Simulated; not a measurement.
# C₃H₁₁GaO: one molecule under many settings, part 2 of 2

Gaussian basis; the settings change from run to run. The steps go on from the part before.

### Step 7. revPBE/def2-SVPD

Options: multiplicity 3, a point charge of -1.00 e beside it, D3(BJ) dispersion, high accuracy, the search for lower states set to full.

File in.yaml:

```yaml
crystal:
  periodic: [false, false, false]
  atoms:
    - {symbol: C, position_ang: [-0.163840, 0.696257, -2.210612]}
    - {symbol: O, position_ang: [0.054963, 1.088878, -0.857365]}
    - {symbol: Ga, position_ang: [-0.638938, -0.267022, 0.710954]}
    - {symbol: C, position_ang: [0.447434, -1.858654, 0.213942]}
    - {symbol: C, position_ang: [-0.038161, 0.843209, 2.240804]}
    - {symbol: H, position_ang: [-1.220591, 0.448314, -2.290496]}
    - {symbol: H, position_ang: [0.431757, -0.181930, -2.470500]}
    - {symbol: H, position_ang: [0.067254, 1.522511, -2.885979]}
    - {symbol: H, position_ang: [0.981311, 1.311485, -0.726552]}
    - {symbol: H, position_ang: [-2.156241, -0.231065, 0.253877]}
    - {symbol: H, position_ang: [0.285526, -2.658252, 0.943429]}
    - {symbol: H, position_ang: [1.519598, -1.639930, 0.217132]}
    - {symbol: H, position_ang: [0.180326, -2.262788, -0.765771]}
    - {symbol: H, position_ang: [-0.356024, 0.386105, 3.182599]}
    - {symbol: H, position_ang: [1.051200, 0.933546, 2.283220]}
    - {symbol: H, position_ang: [-0.468574, 1.846636, 2.205414]}
basis:
  gaussian: {orbitals: def2-SVPD, point_charges: [{charge: -1.00, position_ang: [4.774, -0.894, -0.182]}]}
magnetization: {spin_polarized: true, initial_magnetization: 2}
hamiltonian: {xc: {name: revPBE}, dispersion: d3bj}
accuracy: high
scf: {lower_state_search: full}
output: {forces: true}
```

Command:

```console
$ dft run in.yaml --threads 4 --pin off --events-out ev --progress --plain --max-ram 11315MiB
```

Log:

```text
Functional definition: revPBE
  name "revPBE"
  cite "Zhang & Yang, Phys. Rev. Lett. 80, 890 (1998) doi:10.1103/PhysRevLett.80.890"
  cite "Perdew, Burke & Ernzerhof, Phys. Rev. Lett. 77, 3865 (1996) doi:10.1103/PhysRevLett.77.3865"
  parameter kappa = 1.245
  parameter beta = 0.06672455060314922
  exchange = pbe_x(kappa = kappa, mu = beta*pi^2/3)
  correlation = pbe_c(beta = beta)
4232 factors; integrals over basis functions are off by at most 5.8e-9 eV
mean field evaluation 1: about -57671.2470 eV, gradient 7.1e1 eV
mean field evaluation 2: about -57671.2400 eV, gradient 7.1e1 eV
mean field evaluation 4: about -57681.2266 eV, gradient 5.0e1 eV
mean field evaluation 8: about -57692.8707 eV, gradient 1.4e1 eV
mean field evaluation 16: about -57694.5062 eV, gradient 2.5e0 eV
mean field evaluation 32: about -57689.1750 eV, gradient 2.3e1 eV
mean field evaluation 64: about -57692.8134 eV, gradient 5.0e0 eV
mean field evaluation 96: about -57694.4955 eV, gradient 2.5e0 eV
mean field evaluation 128: about -57693.2171 eV, gradient 9.3e0 eV
mean field evaluation 160: about -57679.9059 eV, gradient 4.8e1 eV
mean field evaluation 192: about -57691.1605 eV, gradient 1.8e1 eV
mean field evaluation 224: about -57694.2987 eV, gradient 5.4e0 eV
mean field -57694.55444506 eV, -2120.2357690823 hartree, gradient 1.8e-8 eV, S^2 2.002856; 17 other end points of the search recorded, 0 dependent functions left out
the calculation of the forces begins
reference -57694.55445464 eV, -2120.2357694345 hartree; 35, 33 occupied and 174, 176 virtual orbitals, 4232 factors
Total energy: -57695.27120419 eV, -2120.2621094944 hartree
Atom 0 at    -0.163840     0.696257    -2.210612 Å, force    -0.075164    -0.037313    -0.627370 eV/Å
Atom 1 at     0.054963     1.088878    -0.857365 Å, force    -0.763694     0.029029     0.448399 eV/Å
Atom 2 at    -0.638938    -0.267022     0.710954 Å, force    -2.383566     0.732129     1.114686 eV/Å
Atom 3 at     0.447434    -1.858654     0.213942 Å, force     1.722236    -2.364612    -0.341878 eV/Å
Atom 4 at    -0.038161     0.843209     2.240804 Å, force     1.071880    -0.073423     0.905061 eV/Å
Atom 5 at    -1.220591     0.448314    -2.290496 Å, force    -0.595526    -0.130113     0.031490 eV/Å
Atom 6 at     0.431757    -0.181930    -2.470500 Å, force     0.372397    -0.367821    -0.133109 eV/Å
Atom 7 at     0.067254     1.522511    -2.885979 Å, force     0.160137     0.355043    -0.319328 eV/Å
Atom 8 at     0.981311     1.311485    -0.726552 Å, force     1.429430     0.459571     0.084209 eV/Å
Atom 9 at    -2.156241    -0.231065     0.253877 Å, force    -0.076091    -0.282366    -0.625771 eV/Å
Atom 10 at     0.285526    -2.658252     0.943429 Å, force    -0.476287     0.198951     0.476407 eV/Å
Atom 11 at     1.519598    -1.639930     0.217132 Å, force     0.520105     0.830266     0.059165 eV/Å
Atom 12 at     0.180326    -2.262788    -0.765771 Å, force    -0.608583     0.370836    -0.609725 eV/Å
Atom 13 at    -0.356024     0.386105     3.182599 Å, force    -0.159380    -0.367274     0.099072 eV/Å
Atom 14 at     1.051200     0.933546     2.283220 Å, force     0.513182     0.111788    -0.014289 eV/Å
Atom 15 at    -0.468574     1.846636     2.205414 Å, force    -0.393177     0.531922    -0.533723 eV/Å
Dipole moment:     1.288692     0.070369    -0.766193 e Å
```

Wall time 64 s (4 threads of Arm Neoverse V2, shared host); peak memory 1.6 GiB.

Largest force 2.945 eV/Å, dipole 7.21 D, ⟨S²⟩ 2.003.

### Step 8. r2SCAN0/def2-SVPD

Set apart from the defaults: coordinates scaled by 1.25, D3(BJ) dispersion, high accuracy.

File in.yaml:

```yaml
crystal:
  periodic: [false, false, false]
  atoms:
    - {symbol: C, position_ang: [-0.204800, 0.870321, -2.763264]}
    - {symbol: O, position_ang: [0.068703, 1.361097, -1.071706]}
    - {symbol: Ga, position_ang: [-0.798673, -0.333777, 0.888693]}
    - {symbol: C, position_ang: [0.559293, -2.323318, 0.267428]}
    - {symbol: C, position_ang: [-0.047702, 1.054011, 2.801005]}
    - {symbol: H, position_ang: [-1.525739, 0.560393, -2.863120]}
    - {symbol: H, position_ang: [0.539697, -0.227413, -3.088125]}
    - {symbol: H, position_ang: [0.084067, 1.903138, -3.607473]}
    - {symbol: H, position_ang: [1.226639, 1.639356, -0.908190]}
    - {symbol: H, position_ang: [-2.695301, -0.288831, 0.317346]}
    - {symbol: H, position_ang: [0.356907, -3.322815, 1.179287]}
    - {symbol: H, position_ang: [1.899497, -2.049912, 0.271415]}
    - {symbol: H, position_ang: [0.225408, -2.828485, -0.957213]}
    - {symbol: H, position_ang: [-0.445030, 0.482632, 3.978249]}
    - {symbol: H, position_ang: [1.314000, 1.166932, 2.854026]}
    - {symbol: H, position_ang: [-0.585718, 2.308294, 2.756767]}
basis:
  gaussian: {orbitals: def2-SVPD}
hamiltonian: {xc: {name: r2SCAN0}, dispersion: d3bj}
accuracy: high
output: {forces: true}
```

Launched as before.

Log:

```text
Warning: the engine holds no damping parameters fitted to this dispersion correction and functional, so the run takes those fitted to r2scan0 beside the three-body term, which d3bj leaves out (hamiltonian.dispersion, under Limitations)
Functional definition: r2SCAN0
  name "r2SCAN0"
  cite "Bursch, Neugebauer, Ehlert & Grimme, J. Chem. Phys. 156, 134105 (2022) doi:10.1063/5.0086040"
  cite "Furness, Kaplan, Ning, Perdew & Sun, J. Phys. Chem. Lett. 11, 8208 (2020) doi:10.1021/acs.jpclett.0c02405"
  cite "Furness, Kaplan, Ning, Perdew & Sun, J. Phys. Chem. Lett. 11, 9248 (2020) doi:10.1021/acs.jpclett.0c03077"
  parent r2scan
  parameter a = 0.25
  parameter k0 = 0.174
  parameter k1 = 0.065
  parameter a1 = 4.9479
  exchange = (1 - a)*r2scan_x(k0 = k0, k1 = k1, a1 = a1) + a*exact_x
  correlation = r2scan_c
4439 factors; integrals over basis functions are off by at most 1.2e-8 eV
mean field evaluation 1: about -57679.9232 eV, gradient 5.8e1 eV
mean field evaluation 2: about -57662.6385 eV, gradient 1.0e2 eV
mean field evaluation 4: about -57687.8297 eV, gradient 6.0e0 eV
mean field evaluation 8: about -57687.9891 eV, gradient 2.9e-1 eV
mean field evaluation 16: about -57687.9893 eV, gradient 1.3e-4 eV
mean field -57687.98929540 eV, -2119.9945042824 hartree, gradient 5.9e-8 eV, S^2 0.000000; 0 other end points of the search recorded, 0 dependent functions left out
the calculation of the forces begins
reference -57687.98929671 eV, -2119.9945043305 hartree; 34, 34 occupied and 175, 175 virtual orbitals, 4439 factors
Total energy: -57688.10218144 eV, -2119.9986527680 hartree
Atom 0 at    -0.204800     0.870321    -2.763264 Å, force    -0.138311    -0.216222    -0.585356 eV/Å
Atom 1 at     0.068703     1.361097    -1.071706 Å, force     4.322274    -0.272538    -2.947876 eV/Å
Atom 2 at    -0.798673    -0.333777     0.888693 Å, force     0.119489    -0.271374     0.266883 eV/Å
Atom 3 at     0.559293    -2.323318     0.267428 Å, force     1.177848    -1.808544    -0.321095 eV/Å
Atom 4 at    -0.047702     1.054011     2.801005 Å, force     0.600700     1.121451     1.747015 eV/Å
Atom 5 at    -1.525739     0.560393    -2.863120 Å, force     4.639728     1.189639     0.758236 eV/Å
Atom 6 at     0.539697    -0.227413    -3.088125 Å, force    -2.456896     3.842146     1.431348 eV/Å
Atom 7 at     0.084067     1.903138    -3.607473 Å, force    -0.909986    -3.444579     3.203331 eV/Å
Atom 8 at     1.226639     1.639356    -0.908190 Å, force    -5.700127    -1.548273    -1.233934 eV/Å
Atom 9 at    -2.695301    -0.288831     0.317346 Å, force     2.466329    -0.022628     0.696107 eV/Å
Atom 10 at     0.356907    -3.322815     1.179287 Å, force     0.662462     3.320804    -3.017375 eV/Å
Atom 11 at     1.899497    -2.049912     0.271415 Å, force    -4.461303    -0.904109    -0.037797 eV/Å
Atom 12 at     0.225408    -2.828485    -0.957213 Å, force     1.108250     1.711843     4.059748 eV/Å
Atom 13 at    -0.445030     0.482632     3.978249 Å, force     1.303841     1.871937    -3.933720 eV/Å
Atom 14 at     1.314000     1.166932     2.854026 Å, force    -4.544990    -0.369075    -0.204108 eV/Å
Atom 15 at    -0.585718     2.308294     2.756767 Å, force     1.810691    -4.200477     0.118595 eV/Å
Dipole moment:     0.336443     0.231405    -0.746765 e Å
```

Run time: 30 s. Hardware: 4 threads of Arm Neoverse V2, shared host; peak memory 1.6 GiB.

Largest force 6.034 eV/Å, dipole 4.09 D.

### Step 9. B3LYP5/def2-SVPD

File in.yaml:

```yaml
crystal:
  periodic: [false, false, false]
  atoms:
    - {symbol: C, position_ang: [-0.163840, 0.696257, -2.210612]}
    - {symbol: O, position_ang: [0.054963, 1.088878, -0.857365]}
    - {symbol: Ga, position_ang: [-0.638938, -0.267022, 0.710954]}
    - {symbol: C, position_ang: [0.447434, -1.858654, 0.213942]}
    - {symbol: C, position_ang: [-0.038161, 0.843209, 2.240804]}
    - {symbol: H, position_ang: [-1.220591, 0.448314, -2.290496]}
    - {symbol: H, position_ang: [0.431757, -0.181930, -2.470500]}
    - {symbol: H, position_ang: [0.067254, 1.522511, -2.885979]}
    - {symbol: H, position_ang: [0.981311, 1.311485, -0.726552]}
    - {symbol: H, position_ang: [-2.156241, -0.231065, 0.253877]}
    - {symbol: H, position_ang: [0.285526, -2.658252, 0.943429]}
    - {symbol: H, position_ang: [1.519598, -1.639930, 0.217132]}
    - {symbol: H, position_ang: [0.180326, -2.262788, -0.765771]}
    - {symbol: H, position_ang: [-0.356024, 0.386105, 3.182599]}
    - {symbol: H, position_ang: [1.051200, 0.933546, 2.283220]}
    - {symbol: H, position_ang: [-0.468574, 1.846636, 2.205414]}
basis:
  gaussian: {orbitals: def2-SVPD}
hamiltonian: {xc: {name: B3LYP5}}
```

Launched as before.

Log:

```text
Functional definition: B3LYP5
  name "B3LYP5"
  cite "Stephens, Devlin, Chabalowski & Frisch, J. Phys. Chem. 98, 11623 (1994) doi:10.1021/j100096a001"
  cite "Becke, Phys. Rev. A 38, 3098 (1988) doi:10.1103/PhysRevA.38.3098"
  cite "Lee, Yang & Parr, Phys. Rev. B 37, 785 (1988) doi:10.1103/PhysRevB.37.785"
  cite "Vosko, Wilk & Nusair, Can. J. Phys. 58, 1200 (1980) doi:10.1139/p80-159"
  parameter a0 = 0.2
  parameter ax = 0.72
  parameter ac = 0.81
  exchange = (1 - a0 - ax)*slater_x + ax*b88_x + a0*exact_x
  correlation = (1 - ac)*vwn5_c + ac*lyp_c
1841 factors; their error is unknown
mean field evaluation 1: about -57684.8486 eV, gradient 8.3e1 eV
mean field evaluation 2: about -57673.1296 eV, gradient 1.1e2 eV
mean field evaluation 4: about -57699.6971 eV, gradient 6.2e0 eV
mean field evaluation 8: about -57699.7681 eV, gradient 6.5e-2 eV
mean field evaluation 16: about -57699.8994 eV, gradient 9.0e-5 eV
mean field -57699.89942274 eV, -2120.4321933890 hartree, gradient 9.0e-5 eV, S^2 0.000000; 0 other end points of the search recorded, 0 dependent functions left out
reference -57699.89976028 eV, -2120.4322057935 hartree; 34, 34 occupied and 175, 175 virtual orbitals, 1841 factors
Total energy: -57699.89976028 eV, -2120.4322057935 hartree
```

It took 3.8 s on 4 threads of Arm Neoverse V2, shared host.

### Step 10. PBE0-DH/def2-TZVP

Set apart from the defaults: multiplicity 3, atoms shaken by 0.08 Å, the search for lower states set to light.

File in.yaml:

```yaml
crystal:
  periodic: [false, false, false]
  atoms:
    - {symbol: C, position_ang: [-0.195128, 0.750013, -2.159690]}
    - {symbol: O, position_ang: [-0.000110, 1.122987, -0.851798]}
    - {symbol: Ga, position_ang: [-0.465686, -0.398415, 0.660669]}
    - {symbol: C, position_ang: [0.591129, -1.847696, 0.198983]}
    - {symbol: C, position_ang: [0.026725, 0.698861, 2.099429]}
    - {symbol: H, position_ang: [-1.324509, 0.550996, -2.264585]}
    - {symbol: H, position_ang: [0.377108, -0.258367, -2.513070]}
    - {symbol: H, position_ang: [0.126089, 1.464481, -2.941083]}
    - {symbol: H, position_ang: [0.965799, 1.263528, -0.719595]}
    - {symbol: H, position_ang: [-2.225309, -0.191934, 0.357856]}
    - {symbol: H, position_ang: [0.151887, -2.565773, 0.908547]}
    - {symbol: H, position_ang: [1.457561, -1.711655, 0.163933]}
    - {symbol: H, position_ang: [0.250925, -2.262676, -0.784814]}
    - {symbol: H, position_ang: [-0.453228, 0.386575, 3.218994]}
    - {symbol: H, position_ang: [1.063729, 0.834318, 2.169214]}
    - {symbol: H, position_ang: [-0.471723, 1.951370, 2.235997]}
basis:
  gaussian: {orbitals: def2-TZVP}
magnetization: {spin_polarized: true, initial_magnetization: 2}
hamiltonian: {xc: {name: PBE0-DH}}
scf: {lower_state_search: light}
output: {forces: true}
```

Launched as before.

Log:

```text
Functional definition: PBE0-DH
  name "PBE0-DH"
  cite "Brémond & Adamo, J. Chem. Phys. 135, 024106 (2011) doi:10.1063/1.3604569"
  cite "Perdew, Burke & Ernzerhof, Phys. Rev. Lett. 77, 3865 (1996) doi:10.1103/PhysRevLett.77.3865"
  parameter a = 1/2
  parameter c = 1/8
  exchange = (1 - a)*pbe_x + a*exact_x
  correlation = (1 - c)*pbe_c + c*(mp2_os + mp2_ss)
1674 factors; integrals over basis functions are off by at most 1.5e-3 eV
mean field evaluation 1: about -57675.7358 eV, gradient 5.1e1 eV
mean field evaluation 2: about -57675.8457 eV, gradient 5.1e1 eV
mean field evaluation 4: about -57686.8425 eV, gradient 1.0e1 eV
mean field evaluation 8: about -57687.7375 eV, gradient 8.4e-1 eV
mean field evaluation 16: about -57687.9422 eV, gradient 2.4e-1 eV
mean field evaluation 32: about -57687.9560 eV, gradient 1.5e-3 eV
mean field evaluation 64: about -57687.8846 eV, gradient 2.5e0 eV
mean field evaluation 96: about -57687.6460 eV, gradient 1.5e0 eV
mean field -57687.95595167 eV, -2119.9932789230 hartree, gradient 7.8e-6 eV, S^2 2.004797; 8 other end points of the search recorded, 0 dependent functions left out
13 core orbitals not correlated: weight in the atoms' cores, before any rotation towards them, 1.000 or more for the frozen orbitals, at most 0.000 for the correlated occupied ones
reference -57687.95598051 eV, -2119.9932799826 hartree; 22, 20 occupied and 203, 205 virtual orbitals, 1674 factors
second order -34.03258971 eV of doubles, -0.00000000 eV of singles
the calculation of the forces begins
Total energy: -57692.21005422 eV, -2120.1496143081 hartree
Atom 0 at    -0.195128     0.750013    -2.159690 Å, force    -0.880410    -2.940908    -3.417075 eV/Å
Atom 1 at    -0.000110     1.122987    -0.851798 Å, force     1.098085     0.610489     0.535475 eV/Å
Atom 2 at    -0.465686    -0.398415     0.660669 Å, force    -0.453940    -0.296045     1.349972 eV/Å
Atom 3 at     0.591129    -1.847696     0.198983 Å, force   -13.675302    -4.647194    -1.834887 eV/Å
Atom 4 at     0.026725     0.698861     2.099429 Å, force    -5.054333     4.960633     5.532506 eV/Å
Atom 5 at    -1.324509     0.550996    -2.264585 Å, force     1.805846     0.337854    -0.007605 eV/Å
Atom 6 at     0.377108    -0.258367    -2.513070 Å, force    -1.307971     2.105846     1.317130 eV/Å
Atom 7 at     0.126089     1.464481    -2.941083 Å, force    -0.319495     0.144311     0.811909 eV/Å
Atom 8 at     0.965799     1.263528    -0.719595 Å, force    -0.648467    -0.013485     0.156794 eV/Å
Atom 9 at    -2.225309    -0.191934     0.357856 Å, force    -0.656860     0.835411    -0.682169 eV/Å
Atom 10 at     0.151887    -2.565773     0.908547 Å, force     1.145029     0.163607    -0.187093 eV/Å
Atom 11 at     1.457561    -1.711655     0.163933 Å, force    13.463945     1.853066    -0.113318 eV/Å
Atom 12 at     0.250925    -2.262676    -0.784814 Å, force     0.444583     0.230813     0.643117 eV/Å
Atom 13 at    -0.453228     0.386575     3.218994 Å, force     1.713850     0.303918    -3.235739 eV/Å
Atom 14 at     1.063729     0.834318     2.169214 Å, force     1.614498     0.040935     0.144426 eV/Å
Atom 15 at    -0.471723     1.951370     2.235997 Å, force     1.710941    -3.689252    -1.013442 eV/Å
Dipole moment:     0.211382     0.314001    -0.635116 e Å
```

Wall time 71 s (4 threads of Arm Neoverse V2, shared host); peak memory 1.3 GiB.

Largest force 14.559 eV/Å, dipole 3.55 D, ⟨S²⟩ 2.005.

### Step 11. All runs side by side

```csv
level,charge,multiplicity,geometry,functions,energy (eV),time
RPBE/6-31G*,0,1,relaxed,117,-57705.597,1.7 s
SPW92/6-31G*,0,1,relaxed,117,-57578.586,0.55 s
BLYP/x2c-TZVPPall,0,1,relaxed,326,-58238.795,4.7 s
wB97/aug-cc-pVTZ,1,2,shaken,496,-57707.055,60 s
B97M-V/aug-pcseg-2,0,1,shaken,496,-57698.027,78 s
revPBE/def2-SVPD,0,3,"relaxed, point charge",209,-57695.271,64 s
r2SCAN0/def2-SVPD,0,1,scaled,209,-57688.102,30 s
B3LYP5/def2-SVPD,0,1,relaxed,209,-57699.900,3.8 s
PBE0-DH/def2-TZVP,0,3,shaken,238,-57692.210,71 s
```

### Step 12. What came out

The summary covers parts 1 to 2.

| quantity | value |
| --- | --- |
| runs | 9 |
| quickest | SPW92/6-31G*, 0.55 s |
| slowest | B97M-V/aug-pcseg-2, 78 s |
| spread of total energies, same state and geometry | 660.2 eV |
| dipole, same state and geometry | 3.75 to 3.93 D |

**Reading.** B97M-V/aug-pcseg-2 took 142 times as long as SPW92/6-31G*. The jobs differ in tasks and options as well as level. Total energies at one charge and spin differ by 660 eV between levels, so only differences within one level mean anything. Some of these runs are scalar-relativistic and others not, which shifts the totals of all-electron atoms past neon by several eV an atom and more; core potentials, where a basis has them, take the core out of the total altogether. At the PBE0-D4/def2-TZVP geometry and in the same state, the sound runs without point charges leave forces up to 0.90 eV/Å (RPBE/6-31G*), against 19.3 eV/Å where the atoms were moved.
